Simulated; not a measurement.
# HfC: stress in a strained cell

HfC is deformed so: zz strain of -2 %. What stress and forces result, by LAPW, PAW and all-electron datasets made for the crystal?

Method: DFT LDA, scalar-relativistic.

## (1) The starting structure

It takes space group Fm-3m (No. 225, cubic). Conventional cell: a = 4.650 Å, b = 4.650 Å, c = 4.650 Å, α = 90.00°, β = 90.00°, γ = 90.00°. Hf (site symmetry m-3m) is surrounded by 6 C at 2.33 Å. C (site symmetry m-3m) has 6 Hf at 2.33 Å as nearest neighbours.

As a file:

```
Hf C
1.0
     0.00000    2.32500    2.32500
     2.32500    0.00000    2.32500
     2.32500    2.32500    0.00000
Hf C
1 1
Direct
  0.50000 0.50000 0.50000
  0.00000 0.00000 0.00000
```

Atoms are numbered in the order of the input: Hf1, C2.

## (2) The deformed structure

Space group Fm-3m before, I4/mmm after.

## (3) Full-potential LAPW

Contents of input.yaml:

```yaml
crystal:
  lattice:
    - [0.0, 2.325, 2.2785]
    - [2.325, 0.0, 2.2785]
    - [2.325, 2.325, 0.0]
  atoms:
    - { symbol: Hf, position: [0.5, 0.5, 0.5] }
    - { symbol: C, position: [0.0, 0.0, 0.0] }
kpoints:
  mp_grid: { grid: [12, 12, 12] }
  band_path:
    path:
      - [0.0, 0.0, 0.0]
      - [0.0, 0.5, 0.5]
      - [0.25, 0.75, 0.5]
      - [0.0, 0.5, 0.0]
      - [0.0, 0.0, 0.0]
      - [0.5, 0.5, 0.0]
      - [0.3801541025, 0.6198458975, 0.0]
      - [-0.3801541025, 0.3801541025, 0.0]
      - [0.0, 0.0, 0.0]
    npoints: 5
scf:
  occupations: { method: fermi_dirac, width: 0.05 }
hamiltonian:
  xc: lda
  pseudopotentials: { kind: all_electron, lapw: { basis_error: 0.00025 } }
output:
  forces: true
  stress: true
  eigenvalues: true
```

Started as:

```
$ dft run input.yaml --threads 1 --pin off --max-ram 3072MiB --backend cpu --events-out ev --progress --plain --runs-dir out
```

Output, shortened:

```text
LAPW: plane waves up to 9.852 Å⁻¹, error target 2.5e-4 eV per atom; small_component_spin mean_spin; C in spheres of 0.940 Å, 6 of its electrons in bands, Dirac shells []; Hf in spheres of 1.338 Å, 42 of its electrons in bands, Dirac shells []
[...]
Pseudopotentials: kind: all_electron
Pseudopotential: Hf, LAPW, valence charge 42, Koelling and Harmon's equation, gaussian nucleus
Pseudopotential: C, LAPW, valence charge 6, Koelling and Harmon's equation, gaussian nucleus
Functional definition: SPW92
[...]
Crystal: 2 atoms, lattice volume = 24.633 Å³
Basis set: ecut = 369.8286964091946 eV, 403 PW (Γ), exchange–correlation at level 2
Bands: 29, of which v1, the nominal top of the filled ones, is band 24 counted from 1 (23 counted from 0)
Symmetry: 16 space group operations
Space group: I4/mmm (ITA 139), of the structure as read, at distance tolerance 2.9e-5 Å
k-points: 163 of 1728
[...]
SCF iter   1: F=—  HF=-411038.900627 eV  |F-HF|=—  |Δ(HF+E_count)|=         —  Δρ=1.32e-1  dr2=6.02e0  ethr=1.25e-2  ⟨swp⟩=2.0  Hψ=28639  notcnv=0
[...]
the basis was enlarged: its passes take 247.2 KiB over the memory plan, 1 of 1 planned eigensolver slots
[...]
SCF iter  10: F=-411036.874301 eV  HF=-411036.874301 eV  |F-HF|=4.20e-8  |Δ(HF+E_count)|=   1.16e-7  Δρ=1.28e-5  dr2=4.54e-8  ethr=1.20e-9  ⟨swp⟩=2.7  Hψ=14311  notcnv=0
[...]
NSCF: frozen V_eff on 41 k-points
SCF converged after 10 iterations
Free energy (F): -411036.874301 eV
[...]
E sigma→0 (E₀):  -411036.873128 eV
Entropy (-TS):   -0.002346 eV (-1.173 meV/atom)
Fermi energy:    20.615657 eV
[...]
--- Forces (eV/Å), atoms counted from 1 ---
  atom   1  Hf     0.00000000     0.00000000    -0.00000000
  atom   2  C     -0.00000000    -0.00000000    -0.00000000
[...]
--- Stress (GPa, compression-positive) ---
       -9.897398       0.000000       0.000000
        0.000000      -9.897398       0.000000
        0.000000       0.000000      -1.471314
  P = ⅓ Tr σ = -7.0887 GPa (-70.887 kbar)
--- Band table (eV; the first three rows and the last of 163) ---
[...]
```

Wall time 39 s (1 thread of Intel Xeon Platinum 8488C (Sapphire Rapids), shared host); peak memory 0.73 GiB.

Result: pressure -7.09 GPa; no gap.

## (4) Frozen-core PAW

Contents of input.yaml:

```yaml
crystal:
  lattice:
    - [0.0, 2.325, 2.2785]
    - [2.325, 0.0, 2.2785]
    - [2.325, 2.325, 0.0]
  atoms:
    - { symbol: Hf, position: [0.5, 0.5, 0.5] }
    - { symbol: C, position: [0.0, 0.0, 0.0] }
kpoints:
  mp_grid: { grid: [12, 12, 12] }
scf:
  occupations: { method: fermi_dirac, width: 0.05 }
hamiltonian:
  xc: lda
  pseudopotentials: { kind: paw }
output:
  forces: true
  stress: true
  eigenvalues: true
  efg: { contact_densities: true }
```

Started as:

```
$ dft run input.yaml --threads 1 --pin off --max-ram 3072MiB --backend cpu --events-out ev --progress --plain --runs-dir out
```

Output, shortened:

```text
Hf: output.efg is read without spin–orbit coupling, which moves field gradients at and beside such atoms by some per cent and up to a factor of two; PAW files take it under magnetization.noncollinear and magnetization.spin_orbit
[...]
Pseudopotentials: kind: paw
Pseudopotential: Hf, paw, valence charge 26, recommended cutoff 420 eV (normal)
Pseudopotential: C, paw, valence charge 4, recommended cutoff 420 eV (normal)
[... 1 set-up line as earlier in the session ...]
[...]
Crystal: 2 atoms, lattice volume = 24.633 Å³
Basis set: ecut = 420 eV, 515 PW (Γ)
Bands: 19, of which v1, the nominal top of the filled ones, is band 15 counted from 1 (14 counted from 0)
[... 2 set-up lines as earlier in the session ...]
k-points: 163 of 1728
[...]
  atom   1  Hf     0.00000000     0.00000000     0.00000000
  atom   2  C     -0.00000000     0.00000000     0.00000000
[...]
--- Stress (GPa, compression-positive) ---
       -9.982434       0.000000       0.000000
        0.000000      -9.982434       0.000000
        0.000000       0.000000      -1.555899
  P = ⅓ Tr σ = -7.1736 GPa (-71.736 kbar)
--- PAW observables at the nuclei: V_zz in 10²¹ V/m², potentials from the cell's mean, atoms counted from 1 ---
  atom   1  Hf V_zz =    -7.707020   η = 0.0000   by run symmetry: allowed
            electrostatic potential = -14185.374429 V   contact ρ = 7500167.990035 e/Å³
  atom   2  C  V_zz =    -0.256271   η = 0.0000   by run symmetry: allowed
            electrostatic potential = -427.911863 V   contact ρ = 852.718113 e/Å³
--- Band table (eV; the first three rows and the last of 163) ---
  k-point 0: bands = ["-40.7961", "-9.2561", "-9.2561", "-9.2386", "7.9335", "9.1891", "9.1932", "9.1932", "9.2032", "9.2840", "9.2840", "9.2860", "21.2693", "21.2693", "21.3846", "21.4313", "21.4313", "21.6481", "23.4385"]
[...]
```

Wall time 4.9 s (1 thread of Intel Xeon Platinum 8488C (Sapphire Rapids), shared host); peak memory 0.46 GiB.

Result: pressure -7.17 GPa; no gap; Vzz Hf1 -7.71 (η = 0.00), C2 -0.26 (η = 0.00) (10²¹ V/m²).

## (5) All-electron PAW on datasets made for the crystal

input.yaml, as its differences from that of step 4:

```diff
@@ -14,3 +14,3 @@
   xc: lda
-  pseudopotentials: { kind: paw }
+  pseudopotentials: { kind: all_electron, datasets: crystal }
 output:
```

Started as:

```
$ dft run input.yaml --threads 1 --pin off --max-ram 3072MiB --backend cpu --events-out ev --progress --plain --runs-dir out
```

Output, shortened:

```text
[...]
Hf: output.efg is read without spin–orbit coupling, which moves field gradients at and beside such atoms by some per cent and up to a factor of two; PAW files take it under magnetization.noncollinear and magnetization.spin_orbit
[...]
[... 1 set-up line as earlier in the session ...]
Pseudopotential: Hf, paw, valence charge 26, recommended cutoff 400 eV (normal), Koelling and Harmon's equation, gaussian nucleus
Pseudopotential: C, paw, valence charge 4, recommended cutoff 400 eV (normal), Koelling and Harmon's equation, gaussian nucleus
[... 1 set-up line as earlier in the session ...]
[...]
Crystal: 2 atoms, lattice volume = 24.633 Å³
Basis set: ecut = 400 eV, 459 PW (Γ)
Bands: 19, of which v1, the nominal top of the filled ones, is band 15 counted from 1 (14 counted from 0)
[... 2 set-up lines as earlier in the session ...]
[...]
  atom   1  Hf     0.00000000    -0.00000000     0.00000000
  atom   2  C     -0.00000000     0.00000000     0.00000000
[...]
--- Stress (GPa, compression-positive) ---
       -9.898677       0.000000       0.000000
        0.000000      -9.898677       0.000000
        0.000000       0.000000      -1.473523
  P = ⅓ Tr σ = -7.0903 GPa (-70.903 kbar)
--- PAW observables at the nuclei: V_zz in 10²¹ V/m², potentials from the cell's mean, atoms counted from 1 ---
  atom   1  Hf V_zz =    -7.738945   η = 0.0000   by run symmetry: allowed
            electrostatic potential = -14179.463872 V   contact ρ = 7496515.694571 e/Å³
  atom   2  C  V_zz =    -0.257547   η = 0.0000   by run symmetry: allowed
            electrostatic potential = -425.877368 V   contact ρ = 852.866264 e/Å³
--- Band table (eV; the first three rows and the last of 163) ---
  k-point 0: bands = ["-40.4253", "-8.8866", "-8.8866", "-8.8702", "8.2986", "9.5621", "9.5652", "9.5652", "9.5741", "9.6563", "9.6563", "9.6583", "21.6390", "21.6390", "21.7515", "21.7937", "21.7937"]
[...]
```

Run time: 17 s. Hardware: 1 thread of Intel Xeon Platinum 8488C (Sapphire Rapids), shared host; peak memory 0.67 GiB.

In short: pressure -7.09 GPa; no gap; Vzz Hf1 -7.74 (η = 0.00), C2 -0.26 (η = 0.00) (10²¹ V/m²).

## (6) Side by side

Stress (GPa, compression positive):

| method | xx | yy | zz | yz | xz | xy |
| --- | --- | --- | --- | --- | --- | --- |
| LAPW | -9.90 | -9.90 | -1.47 | 0.00 | 0.00 | 0.00 |
| PAW | -9.98 | -9.98 | -1.56 | 0.00 | 0.00 | 0.00 |
| crystal datasets | -9.90 | -9.90 | -1.47 | 0.00 | 0.00 | 0.00 |

| method | pressure (GPa) | Vzz Hf1 (10²¹ V/m²) | Vzz C2 (10²¹ V/m²) | SCF cycles, all passes |
| --- | --- | --- | --- | --- |
| LAPW | -7.09 | – | – | 10 |
| PAW | -7.17 | -7.71 | -0.26 | 8 |
| crystal datasets | -7.09 | -7.74 | -0.26 | 10 |

## (7) Results

| quantity | value |
| --- | --- |
| pressure | LAPW -7.09, PAW -7.17, crystal datasets -7.09 GPa |
| largest shear or deviatoric stress (LAPW) | 5.62 GPa |

**Reading.** The largest part of the stress beyond the pressure is 5.62 GPa in size, in the zz component; the atoms are carried along and not relaxed. No run of the undeformed cell stands beside it, so the pressure holds what the given cell had before the change. PAW: stress within 0.09 GPa of LAPW. Crystal datasets: stress within 0.01 GPa of LAPW. Spin-orbit coupling is left out, though the cell holds Hf; in elements this heavy it can shift bands and gaps by tenths of an eV.
